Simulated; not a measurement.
# LiPb: elastic constants, part 2 of 2

Aim: for LiPb, relax to small forces and stress and get the elastic tensor.

DFT PBE, scalar-relativistic, plane waves, PAW. Earlier steps stand in the parts before.

## (3) Strained cells: the elastic tensor

The input, input.yaml:

```yaml
crystal:
  lattice:
    - [3.5782477924, 0.0, 0.0]
    - [0.0, 3.5782477924, 0.0]
    - [0.0, 0.0, 3.5782477924]
  atoms:
    - { symbol: Li, position: [0.5, 0.5, 0.5] }
    - { symbol: Pb, position: [0.0, 0.0, 0.0] }
basis:
  ecutwfc: 420
kpoints:
  mp_grid: { grid: [12, 12, 12] }
hamiltonian:
  xc: pbe
scf:
  occupations: { method: fermi_dirac, width: 0.15 }
output:
  forces: true
  stress: true
  eigenvalues: true
elastic:
  mode: relaxed_ion
  amplitude: 0.005
```

Started as:

```bash
$ dft run input.yaml --threads 1 --pin off --max-ram 2560MiB --backend cpu --events-out ev --progress --plain --runs-dir out
```

Standard output:

```text
Warning: RAYON_NUM_THREADS=1 ignored (pool sized by the plan → 1); use --threads N
band count auto-derived: 14 (N_el = 17.0; filled up to band 9; 13 by the electrons, moments and atoms)
Engine: dft, x86_64-unknown-linux-gnu
Pseudopotentials: kind: paw
Pseudopotential: Li, paw, valence charge 3, recommended cutoff 420 eV (normal), Li.paw
Pseudopotential: Pb, paw, valence charge 14, recommended cutoff 420 eV (normal), Pb.paw
Functional definition: PBE
  parameter kappa = 0.804
  parameter beta = 0.06672455060314922
  exchange = pbe_x(kappa = kappa, mu = beta*pi^2/3)
  correlation = pbe_c(beta = beta)
Crystal: 2 atoms, lattice volume = 45.815 Å³
Basis set: ecut = 420 eV, 895 PW (Γ), exchange–correlation on 50×50×50 points (8 copies of the dense FFT grid, shifted against one another)
Bands: 14, of which v1, the nominal top of the filled ones, is band 9 counted from 1 (8 counted from 0)
Symmetry: 48 space group operations
Space group: Pm-3m (ITA 221), of the structure as read, at distance tolerance 3.6e-5 Å
k-points: 84 of 1728
Non-local potential: Li, projectors of the file, l = 0: 3, l = 1: 2, l = 2: 1
Non-local potential: Pb, projectors of the file, l = 0: 2, l = 1: 2, l = 2: 2, l = 3: 2
PAW form: soft (Blöchl's): semilocal exchange-correlation on the pseudo side does not see the compensation charge
PAW one-centre angular grid: Li, 110 points (default); XC on 64 Gauss nodes
PAW one-centre angular grid: Pb, 590 points (default); XC on 64 Gauss nodes
Initial density: superposition of atomic densities (neutral atoms: chi_scale 0, normalization atom), corrected by the library's trained network
Initial wavefunctions: pseudopotential atomic-orbital guess
Functional: x = pbe(κ = 0.804, μ = 0.2195149727645171), c = pbe(β = 0.06672455060314922)
SCF iter   1: F=—  HF=-12111.674613 eV  |F-HF|=—  |Δ(HF+E_count)|=         —  Δρ=6.51e-4  dr2=7.07e-5  ethr=1.77e-3  ⟨swp⟩=5.8  Hψ=6607  notcnv=0
preconditioner: auto → none  [metal: Δε(μ)=0.024 eV  Ē_g=18.335 eV  σ=0.150 eV  W_gap=0.04  n_scr=6 (ndim 8)  ℏωp=21.2 eV  f_vac=0.000  D(μ)=0.80/eV (n_scr^D=6)  sad-step TF]
SCF iter   2: F=—  HF=-12111.673900 eV  |F-HF|=—  |Δ(HF+E_count)|=   7.14e-4  Δρ=4.00e-4  dr2=8.64e-5  ethr=4.16e-7  ⟨swp⟩=2.3  Hψ=2593  notcnv=0
SCF iter   3: F=—  HF=-12111.673898 eV  |F-HF|=—  |Δ(HF+E_count)|=   2.05e-6  Δρ=1.22e-4  dr2=3.85e-6  ethr=4.16e-7  ⟨swp⟩=2.0  Hψ=1811  notcnv=0
SCF iter   4: F=—  HF=-12111.673901 eV  |F-HF|=—  |Δ(HF+E_count)|=   3.01e-6  Δρ=4.70e-5  dr2=4.38e-7  ethr=2.27e-8  ⟨swp⟩=2.5  Hψ=1660  notcnv=0
SCF iter   5: F=—  HF=-12111.673903 eV  |F-HF|=—  |Δ(HF+E_count)|=   2.24e-6  Δρ=1.19e-5  dr2=6.13e-8  ethr=2.58e-9  ⟨swp⟩=2.1  Hψ=1454  notcnv=0
SCF iter   6: F=—  HF=-12111.673903 eV  |F-HF|=—  |Δ(HF+E_count)|=   3.34e-8  Δρ=2.53e-6  dr2=5.47e-9  ethr=3.61e-10  ⟨swp⟩=2.2  Hψ=1723  notcnv=0
SCF iter   7: F=—  HF=-12111.673903 eV  |F-HF|=—  |Δ(HF+E_count)|=   1.91e-9  Δρ=8.18e-7  dr2=6.72e-10  ethr=3.22e-11  ⟨swp⟩=2.7  Hψ=1838  notcnv=0
SCF iter   8: F=—  HF=-12111.673903 eV  |F-HF|=—  |Δ(HF+E_count)|=  3.11e-10  Δρ=1.94e-7  dr2=3.72e-11  ethr=3.95e-12  ⟨swp⟩=2.7  Hψ=1806  notcnv=0
SCF iter   9: F=—  HF=-12111.673903 eV  |F-HF|=—  |Δ(HF+E_count)|=  1.46e-11  Δρ=3.40e-8  dr2=1.18e-12  ethr=2.19e-13 (applied; sched 1.00e-12)  ⟨swp⟩=2.7  Hψ=1829  notcnv=0
SCF iter  10: F=-12111.673903 eV  HF=-12111.673903 eV  |F-HF|=1.82e-12  |Δ(HF+E_count)|=    0.00e0  Δρ=2.78e-10  dr2=3.30e-17  ethr=1.00e-12  ⟨swp⟩=3.6  Hψ=4836  notcnv=0
SCF 1 converged in 10 iterations: F = -12111.673903 eV  dr2 = 3.30e-17
Crystal: 2 atoms, lattice volume = 45.357 Å³
Symmetry: 16 space group operations
k-points: 196 of 1728
Initial density: handed on by an earlier stage of this run
Initial wavefunctions: those handed on with the density
iter 1 solved again at ethr=3.97e-7 eV; its pass at ethr=3.10e-3 eV (dr2=6.75e-5 eV) is discarded
SCF iter   1: F=—  HF=-12111.673379 eV  |F-HF|=—  |Δ(HF+E_count)|=         —  Δρ=3.12e-4  dr2=6.69e-5  ethr=3.97e-7  ⟨swp⟩=2.2  Hψ=21411  notcnv=0  defer=2
preconditioner: auto → none  [metal: Δε(μ)=0.018 eV  Ē_g=18.386 eV  σ=0.150 eV  W_gap=0.03  n_scr=6 (ndim 8)  ℏωp=21.4 eV  f_vac=0.000  D(μ)=0.79/eV (n_scr^D=6)]
SCF iter   2: F=—  HF=-12111.673358 eV  |F-HF|=—  |Δ(HF+E_count)|=   2.06e-5  Δρ=1.41e-4  dr2=5.23e-6  ethr=3.94e-7  ⟨swp⟩=2.5  Hψ=3778  notcnv=0  defer=2
SCF iter   3: F=—  HF=-12111.673360 eV  |F-HF|=—  |Δ(HF+E_count)|=   1.85e-6  Δρ=3.53e-5  dr2=2.47e-7  ethr=3.07e-8  ⟨swp⟩=2.6  Hψ=3915  notcnv=0  defer=2
SCF iter   4: F=—  HF=-12111.673359 eV  |F-HF|=—  |Δ(HF+E_count)|=   5.68e-7  Δρ=9.66e-6  dr2=2.36e-8  ethr=1.45e-9  ⟨swp⟩=2.1  Hψ=3189  notcnv=0  defer=2
SCF iter   5: F=—  HF=-12111.673359 eV  |F-HF|=—  |Δ(HF+E_count)|=   1.32e-8  Δρ=5.33e-7  dr2=1.09e-10  ethr=1.39e-10  ⟨swp⟩=2.4  Hψ=4290  notcnv=0  defer=2
SCF iter   6: F=—  HF=-12111.673359 eV  |F-HF|=—  |Δ(HF+E_count)|=  1.82e-11  Δρ=9.16e-8  dr2=1.63e-12  ethr=6.43e-13 (applied; sched 1.00e-12)  ⟨swp⟩=2.0  Hψ=4228  notcnv=0  defer=3
SCF iter   7: F=-12111.673359 eV  HF=-12111.673359 eV  |F-HF|=7.28e-12  |Δ(HF+E_count)|=  1.27e-11  Δρ=4.67e-9  dr2=7.12e-15  ethr=1.00e-12  ⟨swp⟩=4.8  Hψ=8625  notcnv=0
SCF 2 converged in 7 iterations: F = -12111.673359 eV  dr2 = 7.12e-15
Crystal: 2 atoms, lattice volume = 46.274 Å³
Basis set: ecut = 420 eV, 913 PW (Γ), exchange–correlation on 50×50×50 points (8 copies of the dense FFT grid, shifted against one another)
iter 1 solved again at ethr=4.76e-10 eV; its pass at ethr=3.10e-3 eV (dr2=8.10e-8 eV) is discarded
SCF iter   1: F=—  HF=-12111.673353 eV  |F-HF|=—  |Δ(HF+E_count)|=         —  Δρ=2.94e-5  dr2=8.36e-8  ethr=4.76e-10  ⟨swp⟩=3.2  Hψ=20347  notcnv=0  defer=2
preconditioner: auto → none  [metal: Δε(μ)=0.012 eV  Ē_g=18.295 eV  σ=0.150 eV  W_gap=0.02  n_scr=6 (ndim 8)  ℏωp=21.1 eV  f_vac=0.000  D(μ)=0.80/eV (n_scr^D=6)]
SCF iter   2: F=—  HF=-12111.673362 eV  |F-HF|=—  |Δ(HF+E_count)|=   9.44e-6  Δρ=1.48e-5  dr2=1.23e-8  ethr=4.76e-10  ⟨swp⟩=2.0  Hψ=4463  notcnv=0  defer=2
SCF iter   3: F=—  HF=-12111.673363 eV  |F-HF|=—  |Δ(HF+E_count)|=   7.57e-7  Δρ=2.98e-6  dr2=3.41e-10  ethr=7.26e-11  ⟨swp⟩=2.0  Hψ=3123  notcnv=0  defer=2
SCF iter   4: F=—  HF=-12111.673363 eV  |F-HF|=—  |Δ(HF+E_count)|=   3.30e-8  Δρ=6.52e-7  dr2=3.03e-11  ethr=2.01e-12  ⟨swp⟩=2.2  Hψ=4266  notcnv=0  defer=2
SCF iter   5: F=—  HF=-12111.673363 eV  |F-HF|=—  |Δ(HF+E_count)|=   1.51e-9  Δρ=4.06e-8  dr2=1.01e-12  ethr=1.78e-13 (applied; sched 1.00e-12)  ⟨swp⟩=3.0  Hψ=4483  notcnv=0  defer=4
SCF iter   6: F=-12111.673363 eV  HF=-12111.673363 eV  |F-HF|=0.00e0  |Δ(HF+E_count)|=  5.46e-12  Δρ=1.56e-8  dr2=1.36e-14  ethr=1.00e-12  ⟨swp⟩=4.9  Hψ=8714  notcnv=0
SCF 3 converged in 6 iterations: F = -12111.673363 eV  dr2 = 1.36e-14
Crystal: 2 atoms, lattice volume = 46.044 Å³
Basis set: ecut = 420 eV, 897 PW (Γ), exchange–correlation on 50×50×50 points (8 copies of the dense FFT grid, shifted against one another)
SCF iter   1: F=—  HF=-12111.673760 eV  |F-HF|=—  |Δ(HF+E_count)|=         —  Δρ=2.99e-6  dr2=1.38e-10  ethr=1.00e-12  ⟨swp⟩=10.3  Hψ=21735  notcnv=0  defer=4
preconditioner: auto → none  [metal: Δε(μ)=0.021 eV  Ē_g=18.320 eV  σ=0.150 eV  W_gap=0.03  n_scr=6 (ndim 8)  ℏωp=21.2 eV  f_vac=0.000  D(μ)=0.80/eV (n_scr^D=6)]
SCF iter   2: F=—  HF=-12111.673760 eV  |F-HF|=—  |Δ(HF+E_count)|=   2.82e-8  Δρ=1.49e-6  dr2=2.56e-11  ethr=8.10e-13 (applied; sched 1.00e-12)  ⟨swp⟩=1.3  Hψ=4457  notcnv=0  defer=4
SCF iter   3: F=—  HF=-12111.673760 eV  |F-HF|=—  |Δ(HF+E_count)|=   9.30e-9  Δρ=1.63e-7  dr2=3.89e-13  ethr=1.51e-13 (applied; sched 1.00e-12)  ⟨swp⟩=2.0  Hψ=4293  notcnv=0  defer=11
SCF iter   4: F=-12111.673760 eV  HF=-12111.673760 eV  |F-HF|=9.09e-12  |Δ(HF+E_count)|=  1.02e-10  Δρ=1.37e-8  dr2=2.27e-14  ethr=1.00e-12  ⟨swp⟩=4.7  Hψ=8373  notcnv=0
SCF 4 converged in 4 iterations: F = -12111.673760 eV  dr2 = 2.27e-14
Crystal: 2 atoms, lattice volume = 45.586 Å³
SCF iter   1: F=—  HF=-12111.673775 eV  |F-HF|=—  |Δ(HF+E_count)|=         —  Δρ=8.62e-6  dr2=7.40e-10  ethr=1.00e-12  ⟨swp⟩=10.5  Hψ=21793  notcnv=0
preconditioner: auto → none  [metal: Δε(μ)=0.030 eV  Ē_g=18.365 eV  σ=0.150 eV  W_gap=0.05  n_scr=6 (ndim 8)  ℏωp=21.3 eV  f_vac=0.000  D(μ)=0.80/eV (n_scr^D=6)]
SCF iter   2: F=—  HF=-12111.673775 eV  |F-HF|=—  |Δ(HF+E_count)|=   2.33e-7  Δρ=4.31e-6  dr2=1.79e-10  ethr=1.00e-12  ⟨swp⟩=2.0  Hψ=6014  notcnv=0
SCF iter   3: F=—  HF=-12111.673775 eV  |F-HF|=—  |Δ(HF+E_count)|=   7.77e-8  Δρ=9.17e-8  dr2=1.37e-12  ethr=1.00e-12  ⟨swp⟩=2.0  Hψ=4419  notcnv=0
SCF iter   4: F=-12111.673775 eV  HF=-12111.673775 eV  |F-HF|=1.82e-12  |Δ(HF+E_count)|=  2.55e-11  Δρ=1.56e-8  dr2=5.24e-14  ethr=1.00e-12  ⟨swp⟩=4.9  Hψ=8738  notcnv=0
SCF 5 converged in 4 iterations: F = -12111.673775 eV  dr2 = 5.24e-14
Crystal: 2 atoms, lattice volume = 45.814 Å³
Basis set: ecut = 420 eV, 899 PW (Γ), exchange–correlation on 50×50×50 points (8 copies of the dense FFT grid, shifted against one another)
Symmetry: 8 space group operations
k-points: 301 of 1728
iter 1 solved again at ethr=2.61e-7 eV; its pass at ethr=3.10e-3 eV (dr2=4.44e-5 eV) is discarded
SCF iter   1: F=—  HF=-12111.673691 eV  |F-HF|=—  |Δ(HF+E_count)|=         —  Δρ=2.33e-4  dr2=2.86e-5  ethr=2.61e-7  ⟨swp⟩=2.0  Hψ=32661  notcnv=0  defer=5
preconditioner: auto → none  [metal: Δε(μ)=0.009 eV  Ē_g=18.344 eV  σ=0.150 eV  W_gap=0.01  n_scr=6 (ndim 8)  ℏωp=21.2 eV  f_vac=0.000  D(μ)=0.80/eV (n_scr^D=6)]
SCF iter   2: F=—  HF=-12111.673697 eV  |F-HF|=—  |Δ(HF+E_count)|=   5.66e-6  Δρ=1.10e-4  dr2=5.85e-6  ethr=1.68e-7  ⟨swp⟩=1.0  Hψ=4198  notcnv=0  defer=5
SCF iter   3: F=—  HF=-12111.673695 eV  |F-HF|=—  |Δ(HF+E_count)|=   1.67e-6  Δρ=8.86e-6  dr2=2.07e-8  ethr=3.44e-8  ⟨swp⟩=1.5  Hψ=5225  notcnv=0  defer=5
SCF iter   4: F=—  HF=-12111.673695 eV  |F-HF|=—  |Δ(HF+E_count)|=   2.12e-7  Δρ=5.78e-7  dr2=9.17e-11  ethr=1.22e-10  ⟨swp⟩=2.2  Hψ=6245  notcnv=0  defer=5
SCF iter   5: F=—  HF=-12111.673695 eV  |F-HF|=—  |Δ(HF+E_count)|=  2.55e-11  Δρ=1.59e-7  dr2=1.24e-11  ethr=5.39e-13 (applied; sched 1.00e-12)  ⟨swp⟩=2.0  Hψ=6805  notcnv=0  defer=8
SCF iter   6: F=—  HF=-12111.673695 eV  |F-HF|=—  |Δ(HF+E_count)|=  1.82e-12  Δρ=2.89e-8  dr2=1.85e-13  ethr=7.28e-14 (applied; sched 1.00e-12)  ⟨swp⟩=2.0  Hψ=6470  notcnv=0  defer=16
SCF iter   7: F=-12111.673695 eV  HF=-12111.673695 eV  |F-HF|=3.64e-12  |Δ(HF+E_count)|=  3.64e-12  Δρ=9.22e-9  dr2=1.86e-14  ethr=1.00e-12  ⟨swp⟩=4.0  Hψ=11489  notcnv=0
SCF 6 converged in 7 iterations: F = -12111.673695 eV  dr2 = 1.86e-14
iter 1 solved again at ethr=4.02e-10 eV; its pass at ethr=3.10e-3 eV (dr2=6.83e-8 eV) is discarded
SCF iter   1: F=—  HF=-12111.673688 eV  |F-HF|=—  |Δ(HF+E_count)|=         —  Δρ=1.03e-5  dr2=7.50e-8  ethr=4.02e-10  ⟨swp⟩=2.1  Hψ=29836  notcnv=0
preconditioner: auto → none  [metal: Δε(μ)=0.009 eV  Ē_g=18.344 eV  σ=0.150 eV  W_gap=0.02  n_scr=6 (ndim 8)  ℏωp=21.2 eV  f_vac=0.000  D(μ)=0.80/eV (n_scr^D=6)]
SCF iter   2: F=—  HF=-12111.673695 eV  |F-HF|=—  |Δ(HF+E_count)|=   6.66e-6  Δρ=5.05e-6  dr2=1.36e-8  ethr=4.02e-10  ⟨swp⟩=2.0  Hψ=6873  notcnv=0
SCF iter   3: F=—  HF=-12111.673695 eV  |F-HF|=—  |Δ(HF+E_count)|=   1.81e-8  Δρ=1.09e-6  dr2=4.76e-10  ethr=8.00e-11  ⟨swp⟩=1.4  Hψ=4589  notcnv=0
SCF iter   4: F=—  HF=-12111.673695 eV  |F-HF|=—  |Δ(HF+E_count)|=  4.26e-10  Δρ=2.23e-7  dr2=2.12e-11  ethr=2.80e-12  ⟨swp⟩=2.3  Hψ=6358  notcnv=0
SCF iter   5: F=—  HF=-12111.673695 eV  |F-HF|=—  |Δ(HF+E_count)|=  1.46e-11  Δρ=4.40e-8  dr2=1.48e-12  ethr=1.25e-13 (applied; sched 1.00e-12)  ⟨swp⟩=2.0  Hψ=6721  notcnv=0  defer=13
SCF iter   6: F=-12111.673695 eV  HF=-12111.673695 eV  |F-HF|=3.64e-12  |Δ(HF+E_count)|=  3.64e-12  Δρ=8.40e-9  dr2=2.24e-14  ethr=1.00e-12  ⟨swp⟩=2.8  Hψ=15431  notcnv=0
SCF 7 converged in 6 iterations: F = -12111.673695 eV  dr2 = 2.24e-14
SCF iter   1: F=—  HF=-12111.673851 eV  |F-HF|=—  |Δ(HF+E_count)|=         —  Δρ=1.29e-6  dr2=1.63e-11  ethr=1.00e-12  ⟨swp⟩=10.4  Hψ=33171  notcnv=0  defer=2
preconditioner: auto → none  [metal: Δε(μ)=0.016 eV  Ē_g=18.343 eV  σ=0.150 eV  W_gap=0.03  n_scr=6 (ndim 8)  ℏωp=21.2 eV  f_vac=0.000  D(μ)=0.80/eV (n_scr^D=6)]
SCF iter   2: F=—  HF=-12111.673851 eV  |F-HF|=—  |Δ(HF+E_count)|=   5.23e-9  Δρ=6.45e-7  dr2=4.08e-12  ethr=9.62e-14 (applied; sched 1.00e-12)  ⟨swp⟩=1.1  Hψ=6660  notcnv=0  defer=16
SCF iter   3: F=-12111.673851 eV  HF=-12111.673851 eV  |F-HF|=1.09e-11  |Δ(HF+E_count)|=   1.75e-9  Δρ=2.19e-9  dr2=1.36e-15  ethr=1.00e-12  ⟨swp⟩=2.9  Hψ=15078  notcnv=0
SCF 8 converged in 3 iterations: F = -12111.673851 eV  dr2 = 1.36e-15
SCF iter   1: F=—  HF=-12111.673851 eV  |F-HF|=—  |Δ(HF+E_count)|=         —  Δρ=1.29e-6  dr2=1.63e-11  ethr=1.00e-12  ⟨swp⟩=10.5  Hψ=34130  notcnv=0
SCF iter   2: F=—  HF=-12111.673851 eV  |F-HF|=—  |Δ(HF+E_count)|=   5.23e-9  Δρ=6.45e-7  dr2=4.09e-12  ethr=9.62e-14 (applied; sched 1.00e-12)  ⟨swp⟩=1.1  Hψ=6676  notcnv=0  defer=13
SCF iter   3: F=-12111.673851 eV  HF=-12111.673851 eV  |F-HF|=1.82e-12  |Δ(HF+E_count)|=   1.75e-9  Δρ=1.73e-9  dr2=7.88e-16  ethr=1.00e-12  ⟨swp⟩=2.9  Hψ=15193  notcnv=0
SCF 9 converged in 3 iterations: F = -12111.673851 eV  dr2 = 7.88e-16
SCF converged after 10 iterations
Free energy (F): -12111.673903 eV
Harris-Foulkes:  -12111.673903 eV  (|F-HF|=1.82e-12)
Internal energy: -12111.615805 eV  (E = F + TS)
E sigma→0 (E₀):  -12111.644854 eV
Entropy (-TS):   -0.058098 eV (-29.049 meV/atom)
Fermi energy:    7.867815 eV
--- Per-component energies (eV) ---
  E_band       = -148.763989
  E_kinetic    = 311.454387
  E_local      = -1268.041924  (includes V_loc(G=0)·N_el)
  E_nonlocal   = 316.184958
  E_hartree    = 493.702898
  E_xc         = -231.072965
  E_vxc        = -145.900351  (∫ρ·V_xc dr)
  E_paw        = -10427.967497  (= ΣΔE_a)
  E_vpaw       = -349.866913  (= ΣTr[D̂ρ^β])
  E_aug_tail   = 0.000059  (compensation charges beyond the density's cutoff)
  E_ewald      = -1305.875720
  E_smearing   = -0.058098  (= −TS)
  E_closure    = 0.000000  (closes the sum)
  Σ components = -12111.673903   (vs F -12111.673903, Δ=0.00e0)
--- Forces (eV/Å), atoms counted from 1 ---
  atom   1  Li     0.00000000    -0.00000000     0.00000000
  atom   2  Pb    -0.00000000     0.00000000    -0.00000000
  max |Σ_I F_I| component: 4.73e-30 eV/Å
--- Stress (GPa, compression-positive) ---
       -0.007565       0.000000       0.000000
        0.000000      -0.007565       0.000000
        0.000000       0.000000      -0.007565
  P = ⅓ Tr σ = -0.0076 GPa (-0.076 kbar)
--- Band table (eV; the first three rows and the last of 84) ---
  k-point 0: bands = ["-38.8587", "-8.9966", "-8.9966", "-8.7780", "-8.7780", "-8.7780", "-2.4603", "10.0928", "10.0928", "10.0928", "12.9783", "14.2057", "14.2057", "20.2245"]
  k-point 1: bands = ["-38.8587", "-8.9957", "-8.9832", "-8.7827", "-8.7827", "-8.7776", "-2.3938", "9.2939", "10.1848", "10.1848", "13.1828", "14.2653", "14.9456", "19.8450"]
  k-point 2: bands = ["-38.8585", "-8.9934", "-8.9470", "-8.7954", "-8.7954", "-8.7765", "-2.1983", "7.8567", "10.4558", "10.4558", "13.3151", "14.4443", "16.6675", "18.8460"]
  k-point 83: bands = ["-38.8558", "-8.9282", "-8.9282", "-8.9282", "-8.6613", "-8.6613", "2.0288", "7.3134", "7.3134", "7.3134", "10.3496", "10.3496", "10.3496", "13.8928"]
--- Elastic constants: 2 strain directions × 4 members + reference (group order 48) ---
  dense FFT box of the reference and of every strained cell: 25×25×25
  strains applied: 11, 23; error gains: componentwise 1.00 (the most a stress slope's error grows in a printed constant), spectral 1.73 (1 for all six strains in a standard setting)
  C = ∂σ_k/∂η_j (tension-positive GPa; Voigt order 11 22 33 23 13 12):
        37.736     28.669     28.669     -0.000     -0.000     -0.000
        28.669     37.736     28.669     -0.000     -0.000     -0.000
        28.669     28.669     37.736     -0.000     -0.000     -0.000
         0.000      0.000      0.000     14.553     -0.000     -0.000
         0.000      0.000     -0.000      0.000     14.553      0.000
        -0.000      0.000      0.000      0.000      0.000     14.553
  reference stress σ⁰ (GPa):      0.008      0.008      0.008     -0.000     -0.000     -0.000
  C* (energy form; C + prestress term) asymmetry max|C*_kj − C*_jk| = 2.132e-14 GPa — a small one proves nothing (zero by symmetry where the batch's group is 432, −43m or m−3m); a large one is finite-difference/SCF noise where every solve meets its electron count
  moduli (Voigt/Reuss/Hill, GPa): K = 31.69/31.69/31.69   G = 10.55/7.72/9.13   E = 25.00   ν = 0.369
  mechanically stable: yes (min eigenvalue of sym C = 9.07 GPa)
  strain η (Voigt 11):  stress-route row diagonal C_11 = 37.74 GPa, energy-path curvature d²(F+E_count+ΔE)/dδ²/Ω₀ = 37.74 GPa
    cells at ±δ against ±2δ: C11 37.80 and 37.98 GPa, apart by 0.48 % of the column's largest entry
         δ    σ_11 (GPa)             F (eV)   n_scf  n_hpsi   n_pw
    -1.000e-2      -0.3965      -12111.6733593       7   52942    912   relax 0 steps, max|allowed force component| 1.97e-31 eV/Å
    -5.000e-3      -0.1875      -12111.6737751       4   44478    912   relax 0 steps, max|allowed force component| 5.92e-31 eV/Å
     5.000e-3       0.1905      -12111.6737600       4   42370    924   relax 0 steps, max|allowed force component| 2.48e-29 eV/Å
     1.000e-2       0.3631      -12111.6733631       6   48914    925   relax 0 steps, max|allowed force component| 1.18e-30 eV/Å
  strain η (Voigt 23):  stress-route row diagonal C_44 = 14.55 GPa, energy-path curvature d²(F+E_count+ΔE)/dδ²/Ω₀ = 14.55 GPa
    cells at ±δ against ±2δ: C44 14.55 and 14.55 GPa, apart by 0.01 % of the column's largest entry
         δ    σ_23 (GPa)             F (eV)   n_scf  n_hpsi   n_pw
    -1.000e-2      -0.1455      -12111.6736951       7   78489    915   relax 0 steps, max|allowed force component| 2.56e-30 eV/Å
    -5.000e-3      -0.0728      -12111.6738509       3   61393    917   relax 0 steps, max|allowed force component| 1.63e-30 eV/Å
     5.000e-3       0.0728      -12111.6738509       3   60305    917   relax 0 steps, max|allowed force component| 7.40e-31 eV/Å
     1.000e-2       0.1455      -12111.6736951       6   75192    915   relax 0 steps, max|allowed force component| 2.17e-29 eV/Å
```

Wall time 2.2 min (1 thread of Intel Xeon at 2.50GHz (Skylake/Cascade Lake), shared host); peak memory 0.5 GiB.

Derived from the tensor and the density, 7.761 g/cm³, with v_l = √((B+4G/3)/ρ), v_t = √(G/ρ), v_m = [(2/v_t³+1/v_l³)/3]^(−1/3) and Θ = (ħ/k_B)·v_m·(6π²n/V)^(1/3):

| quantity | value |
| --- | --- |
| bulk modulus B | 31.7 GPa |
| shear modulus G | 9.1 GPa |
| B/G | 3.47 |
| universal anisotropy index | 1.83 |
| sound speeds v_l, v_t | 2378, 1085 m/s |
| Debye temperature Θ | 128 K |

Young's modulus by Cartesian direction:

```csv
direction,E (GPa)
"(1, 0, 0)",13
"(0, 1, 0)",13
"(0, 0, 1)",13
"(1, 1, 0)",26
"(1, 0, 1)",26
"(0, 1, 1)",26
"(1, 1, 1)",38
```

## (4) Summary of results

The summary covers parts 1 to 2.

| quantity | value |
| --- | --- |
| C11, C12, C44 (relaxed-ion) | 38, 29, 15 GPa |
| B, G, E (Hill) (relaxed-ion) | 32, 9, 25 GPa |
| Poisson ratio (relaxed-ion) | 0.37 |
| Debye temperature | 128 K |

In words: The tensor is positive definite (least eigenvalue 9 GPa), so the crystal resists every homogeneous strain. B/G = 3.47 lies over 1.75, which by Pugh's rule of thumb suggests ductile behaviour; Young's modulus ranges from about 13 to 38 GPa with direction. Spin-orbit coupling is left out for Pb. In a metal such response values depend on mesh and smearing, which were not converged here.
